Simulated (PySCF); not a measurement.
# B2PLYP/cc-pVDZ run of CH3NOSSi (SMILES [H]/N=C1/S[SiH]1O)

Aim: the vertical ionisation energy of CH3NOSSi at B2PLYP/cc-pVDZ, from 2 runs. 

Program for the calculation: PySCF 2.14.0.

### 1 The molecule

CH3NOSSi has 8 atoms, charge 0, and is taken as a singlet. As SMILES, `[H]/N=C1/S[SiH]1O`. The shape is that of a PBE0-D4/def2-TZVP optimisation. This is one conformer, not always the lowest.

Bond lengths: N1–C2 1.252 Å, C2–S3 1.831 Å, C2–Si4 1.825 Å, S3–Si4 2.100 Å, Si4–O5 1.628 Å, N1–H6 1.020 Å, Si4–H7 1.472 Å, O5–H8 0.960 Å. Some angles: N1–C2–S3 127.6°, N1–C2–Si4 162.3°, S3–C2–Si4 70.1°, C2–S3–Si4 54.8°, C2–Si4–S3 55.1°, C2–Si4–O5 124.0°, S3–Si4–O5 121.8°, C2–N1–H6 110.6°, C2–Si4–H7 122.3°, S3–Si4–H7 120.6°.

### 2 A single-point energy at B2PLYP/cc-pVDZ

Contents of calc.py:

```python
from pyscf import gto, dft, mp

mol = gto.M(
    atom='''
N    0.190900   1.673800   1.393300
C    0.219800   0.565600   0.811600
S   -0.007900  -1.092800   1.554500
Si   0.323000  -0.715300  -0.484600
O   -0.831600  -0.972800  -1.603400
H    0.347300   2.431900   0.729100
H    1.597600  -1.091500  -1.118200
H   -1.746800  -0.856000  -1.337900
''',
    basis='cc-pvdz',
    spin=0,
    max_memory=1860,
    verbose=4,
    charge=0,
)

mf = dft.RKS(mol, xc='0.53*HF + 0.47*B88, 0.73*LYP')
mf.conv_tol = 1e-10
mf.grids.level = 3
mf.kernel()
if not mf.converged:
    mf = mf.newton().run(mf.mo_coeff, mf.mo_occ)

pt = mp.MP2(mf, frozen=13).run()
etot = mf.e_tot + 0.27 * pt.e_corr
print('PT2 part  %.8f' % (0.27 * pt.e_corr))
print('E = %.10f Eh' % etot)
```

On the command line:

```sh
$ OMP_NUM_THREADS=1 python calc.py
```

Output:

```text
PySCF version 2.14.0

[INPUT] num. atoms = 8
[INPUT] num. electrons = 54
[INPUT] charge = 0
[INPUT] spin (= nelec alpha-beta = 2S) = 0
[INPUT] symmetry False subgroup None
[INPUT] Mole.unit = angstrom
[INPUT] Symbol           X                Y                Z      unit          X                Y                Z       unit  Magmom
[INPUT]  1 N      0.190900000000   1.673800000000   1.393300000000 AA    0.360748717179   3.163023587297   2.632955409357 Bohr   0.0
[INPUT]  2 C      0.219800000000   0.565600000000   0.811600000000 AA    0.415361802179   1.068829096054   1.533701722697 Bohr   0.0
[INPUT]  3 S     -0.007900000000  -1.092800000000   1.554500000000 AA   -0.014928836384  -2.065092708925   2.937579260636 Bohr   0.0
[INPUT]  4 Si     0.323000000000  -0.715300000000  -0.484600000000 AA    0.610381538235  -1.351721096901  -0.915761279964 Bohr   0.0
[INPUT]  5 O     -0.831600000000  -0.972800000000  -1.603400000000 AA   -1.571496245188  -1.838325573977  -3.029986868128 Bohr   0.0
[INPUT]  6 H      0.347300000000   2.431900000000   0.729100000000 AA    0.656301883061   4.595624962330   1.377799317420 Bohr   0.0
[INPUT]  7 H      1.597600000000  -1.091500000000  -1.118200000000 AA    3.019026456605  -2.062636064963  -2.113091752489 Bohr   0.0
[INPUT]  8 H     -1.746800000000  -0.856000000000  -1.337900000000 AA   -3.300973594390  -1.617605562628  -2.528264582056 Bohr   0.0

nuclear repulsion = 272.12073497801
number of shells = 34
number of NR pGTOs = 181
number of NR cGTOs = 93
basis = cc-pvdz
ecp = {}

******** <class 'pyscf.dft.rks.RKS'> ********
method = RKS
initial guess = minao
damping factor = 0
level_shift factor = 0
DIIS = <class 'pyscf.scf.diis.CDIIS'>
diis_start_cycle = 1
diis_space = 8
diis_damp = 0
SCF conv_tol = 1e-10
SCF conv_tol_grad = None
SCF max_cycles = 50
direct_scf = True
direct_scf_tol = 1e-13
XC library pyscf.dft.libxc version 7.0.0
    S. Lehtola, C. Steigemann, M. J.T. Oliveira, and M. A.L. Marques.,  SoftwareX 7, 1–5 (2018)
XC functionals = 0.53*HF + 0.47*B88, 0.73*LYP
    A. D. Becke.,  Phys. Rev. A 38, 3098 (1988)
    C. Lee, W. Yang, and R. G. Parr.,  Phys. Rev. B 37, 785 (1988)
    B. Miehlich, A. Savin, H. Stoll, and H. Preuss.,  Chem. Phys. Lett. 157, 200 (1989)
radial grids:
    Treutler-Ahlrichs [JCP 102, 346 (1995); DOI:10.1063/1.469408] (M4) radial grids

becke partition: Becke, JCP 88, 2547 (1988); DOI:10.1063/1.454033
pruning grids: <function nwchem_prune>
grids dens level: 3
symmetrized grids: False
atomic radii adjust function: <function treutler_atomic_radii_adjust>
small_rho_cutoff = 0
Set gradient conv threshold to 1e-05
Initial guess from minao.
tot grids = 109592
init E= -857.742936726305
  HOMO = -0.253070740074747  LUMO = -0.0582080628639408  gap/eV = 5.30248
cycle= 1 E= -856.824462833514  delta_E= 0.918  |g|= 0.697  |ddm|= 2.73
  HOMO = -0.267370087573914  LUMO = 0.00950501606461485  gap/eV = 7.53416
cycle= 2 E= -856.785174044661  delta_E= 0.0393  |g|= 0.846  |ddm|= 1.07
  HOMO = -0.284067740608435  LUMO = 0.0236829816594115  gap/eV = 8.37432
cycle= 3 E= -856.930249052636  delta_E= -0.145  |g|= 0.0717  |ddm|=  0.6
  HOMO = -0.290902097347551  LUMO = 0.0201074423393108  gap/eV = 8.46300
cycle= 4 E= -856.931408834323  delta_E= -0.00116  |g|= 0.0435  |ddm|= 0.0926
  HOMO = -0.291474481802068  LUMO = 0.0213762342330623  gap/eV = 8.51310
cycle= 5 E= -856.931864294991  delta_E= -0.000455  |g|= 0.00829  |ddm|= 0.0407
  HOMO = -0.290451980628683  LUMO = 0.0225204633128477  gap/eV = 8.51641
cycle= 6 E= -856.931888133151  delta_E= -2.38e-05  |g|= 0.00441  |ddm|= 0.0132
  HOMO = -0.290961986539442  LUMO = 0.0222920778112456  gap/eV = 8.52408
cycle= 7 E= -856.931894482783  delta_E= -6.35e-06  |g|= 0.00118  |ddm|= 0.00611
  HOMO = -0.291000210600453  LUMO = 0.0223323287016313  gap/eV = 8.52621
cycle= 8 E= -856.931895300512  delta_E= -8.18e-07  |g|= 0.00031  |ddm|= 0.00292
  HOMO = -0.290993488173998  LUMO = 0.022357956359687  gap/eV = 8.52673
cycle= 9 E= -856.931895340457  delta_E= -3.99e-08  |g|= 7.99e-05  |ddm|= 0.000581
  HOMO = -0.291004609089025  LUMO = 0.0223477291176941  gap/eV = 8.52675
cycle= 10 E= -856.931895342667  delta_E= -2.21e-09  |g|= 3.08e-05  |ddm|= 0.000159
  HOMO = -0.291002511493438  LUMO = 0.0223502731387786  gap/eV = 8.52676
cycle= 11 E= -856.931895342959  delta_E= -2.92e-10  |g|= 9.79e-06  |ddm|= 3.95e-05
  HOMO = -0.291002382731487  LUMO = 0.0223503097995708  gap/eV = 8.52676
cycle= 12 E= -856.931895342987  delta_E= -2.75e-11  |g|= 3.66e-06  |ddm|= 1.78e-05
  HOMO = -0.291002345853624  LUMO = 0.0223501245552602  gap/eV = 8.52676
Extra cycle  E= -856.931895342989  delta_E= -1.82e-12  |g|= 4.24e-06  |ddm|= 6.42e-06
converged SCF energy = -856.931895342989

******** <class 'pyscf.mp.mp2.RMP2'> ********
nocc = 14, nmo = 80
frozen orbitals 13
E(RMP2) = -857.804035891545  E_corr = -0.872140548556583
E(SCS-RMP2) = -857.77742712287  E_corr = -0.845531779881118
E_corr(same-spin) = -0.231965628907824
E_corr(oppo-spin) = -0.640174919648758
PT2 part  -0.23547795
E = -857.1673732911 Eh
```

Run time: 13 s. Hardware: 1 thread of Arm Neoverse V1, shared host; peak memory 0.45 GiB.

### 3 The doublet cation, same level

Contents of job.py:

```python
from pyscf import gto, dft, mp

mol = gto.M(
    atom='''
N        0.190900       1.673800       1.393300
C        0.219800       0.565600       0.811600
S       -0.007900      -1.092800       1.554500
Si       0.323000      -0.715300      -0.484600
O       -0.831600      -0.972800      -1.603400
H        0.347300       2.431900       0.729100
H        1.597600      -1.091500      -1.118200
H       -1.746800      -0.856000      -1.337900
''',
    max_memory=1860,
    verbose=4,
    basis='cc-pvdz',
    charge=1,
    spin=1,
)

myscf = dft.UKS(mol, xc='0.53*HF + 0.47*B88, 0.73*LYP')
myscf.conv_tol = 1e-10
myscf.grids.level = 3
myscf.kernel()
if not myscf.converged:
    myscf = myscf.newton().run(myscf.mo_coeff, myscf.mo_occ)

pt = mp.MP2(myscf, frozen=13).run()
e_final = myscf.e_tot + 0.27 * pt.e_corr
print('PT2 part  %.8f' % (0.27 * pt.e_corr))
print('Final energy', e_final)
```

On the command line:

```sh
$ OMP_NUM_THREADS=1 python job.py
```

Output:

```text
PySCF version 2.14.0

[INPUT] num. atoms = 8
[INPUT] num. electrons = 53
[INPUT] charge = 1
[INPUT] spin (= nelec alpha-beta = 2S) = 1
[INPUT] symmetry False subgroup None
[INPUT] Mole.unit = angstrom
[INPUT] Symbol           X                Y                Z      unit          X                Y                Z       unit  Magmom
[INPUT]  1 N      0.190900000000   1.673800000000   1.393300000000 AA    0.360748717179   3.163023587297   2.632955409357 Bohr   0.0
[INPUT]  2 C      0.219800000000   0.565600000000   0.811600000000 AA    0.415361802179   1.068829096054   1.533701722697 Bohr   0.0
[INPUT]  3 S     -0.007900000000  -1.092800000000   1.554500000000 AA   -0.014928836384  -2.065092708925   2.937579260636 Bohr   0.0
[INPUT]  4 Si     0.323000000000  -0.715300000000  -0.484600000000 AA    0.610381538235  -1.351721096901  -0.915761279964 Bohr   0.0
[INPUT]  5 O     -0.831600000000  -0.972800000000  -1.603400000000 AA   -1.571496245188  -1.838325573977  -3.029986868128 Bohr   0.0
[INPUT]  6 H      0.347300000000   2.431900000000   0.729100000000 AA    0.656301883061   4.595624962330   1.377799317420 Bohr   0.0
[INPUT]  7 H      1.597600000000  -1.091500000000  -1.118200000000 AA    3.019026456605  -2.062636064963  -2.113091752489 Bohr   0.0
[INPUT]  8 H     -1.746800000000  -0.856000000000  -1.337900000000 AA   -3.300973594390  -1.617605562628  -2.528264582056 Bohr   0.0

nuclear repulsion = 272.12073497801
number of shells = 34
number of NR pGTOs = 181
number of NR cGTOs = 93
basis = cc-pvdz
ecp = {}

******** <class 'pyscf.dft.uks.UKS'> ********
method = UKS
initial guess = minao
damping factor = 0
level_shift factor = 0
DIIS = <class 'pyscf.scf.diis.CDIIS'>
diis_start_cycle = 1
diis_space = 8
diis_damp = 0
SCF conv_tol = 1e-10
SCF conv_tol_grad = None
SCF max_cycles = 50
direct_scf = True
direct_scf_tol = 1e-13
number electrons alpha = 27  beta = 26
[... 21 lines left out ...]
[... the frontier-level lines of each cycle are left out ...]
[... 81 lines left out ...]
cycle= 21 E= -856.607620512074  delta_E= -3.49e-07  |g|= 6.77e-05  |ddm|= 0.00334
cycle= 22 E= -856.607620618604  delta_E= -1.07e-07  |g|= 3.79e-05  |ddm|= 0.00222
cycle= 23 E= -856.607620633984  delta_E= -1.54e-08  |g|= 1.98e-05  |ddm|= 0.000833
cycle= 24 E= -856.607620635582  delta_E= -1.6e-09  |g|= 1.41e-05  |ddm|= 0.000225
cycle= 25 E= -856.607620636058  delta_E= -4.76e-10  |g|= 8.08e-06  |ddm|= 6.42e-05
cycle= 26 E= -856.60762063624  delta_E= -1.82e-10  |g|= 4.93e-06  |ddm|= 3.02e-05
cycle= 27 E= -856.607620636324  delta_E= -8.41e-11  |g|= 3.02e-06  |ddm|= 2.98e-05
Extra cycle  E= -856.607620636332  delta_E= -8.19e-12  |g|= 2.73e-06  |ddm|= 6.75e-06
converged SCF energy = -856.607620636332  <S^2> = 0.77530433  2S+1 = 2.0251462

******** <class 'pyscf.mp.ump2.UMP2'> ********
nocc = (np.int64(14), np.int64(13)), nmo = (80, 80)
frozen orbitals 13
E(UMP2) = -857.481905737511  E_corr = -0.874285101179359
E(SCS-UMP2) = -857.451288621309  E_corr = -0.843667984977443
E_corr(same-spin) = -0.237085542043601
E_corr(oppo-spin) = -0.637199559135758
PT2 part  -0.23605698
Final energy -856.8436776136505
```

Wall time 41 s (1 thread of Arm Neoverse V1, shared host); peak memory 0.46 GiB.

### 4 Results

At B2PLYP/cc-pVDZ, 13 core orbitals frozen:

| quantity | value |
| --- | --- |
| singlet CH3NOSSi: total energy | -857.16737 Eh |
| singlet CH3NOSSi: dipole moment (SCF part) | 2.66 D |
| singlet CH3NOSSi: HOMO energy (SCF part's orbitals) | -7.92 eV |
| singlet CH3NOSSi: LUMO energy (SCF part's orbitals) | 0.61 eV |
| singlet CH3NOSSi: HOMO–LUMO gap (SCF part's orbitals) | 8.53 eV |
| doublet cation: total energy | -856.84368 Eh |
| doublet cation: HOMO energy (SCF part's orbitals) (highest over α and β) | -14.52 eV |
| doublet cation: LUMO energy (SCF part's orbitals) (lowest over α and β) | -9.67 eV |
| doublet cation: ⟨S²⟩ | 0.775 |
| vertical ionisation energy (to the doublet cation) | 8.808 eV |

What this shows: Removing an electron at fixed nuclei costs 8.81 eV (203 kcal/mol). −ε(HOMO) before ionisation, 7.92 eV, is 0.89 eV below this ionisation energy. Mulliken charges (singlet CH3NOSSi) run from -0.37 on O5 to +0.59 on Si4; they depend strongly on the basis.
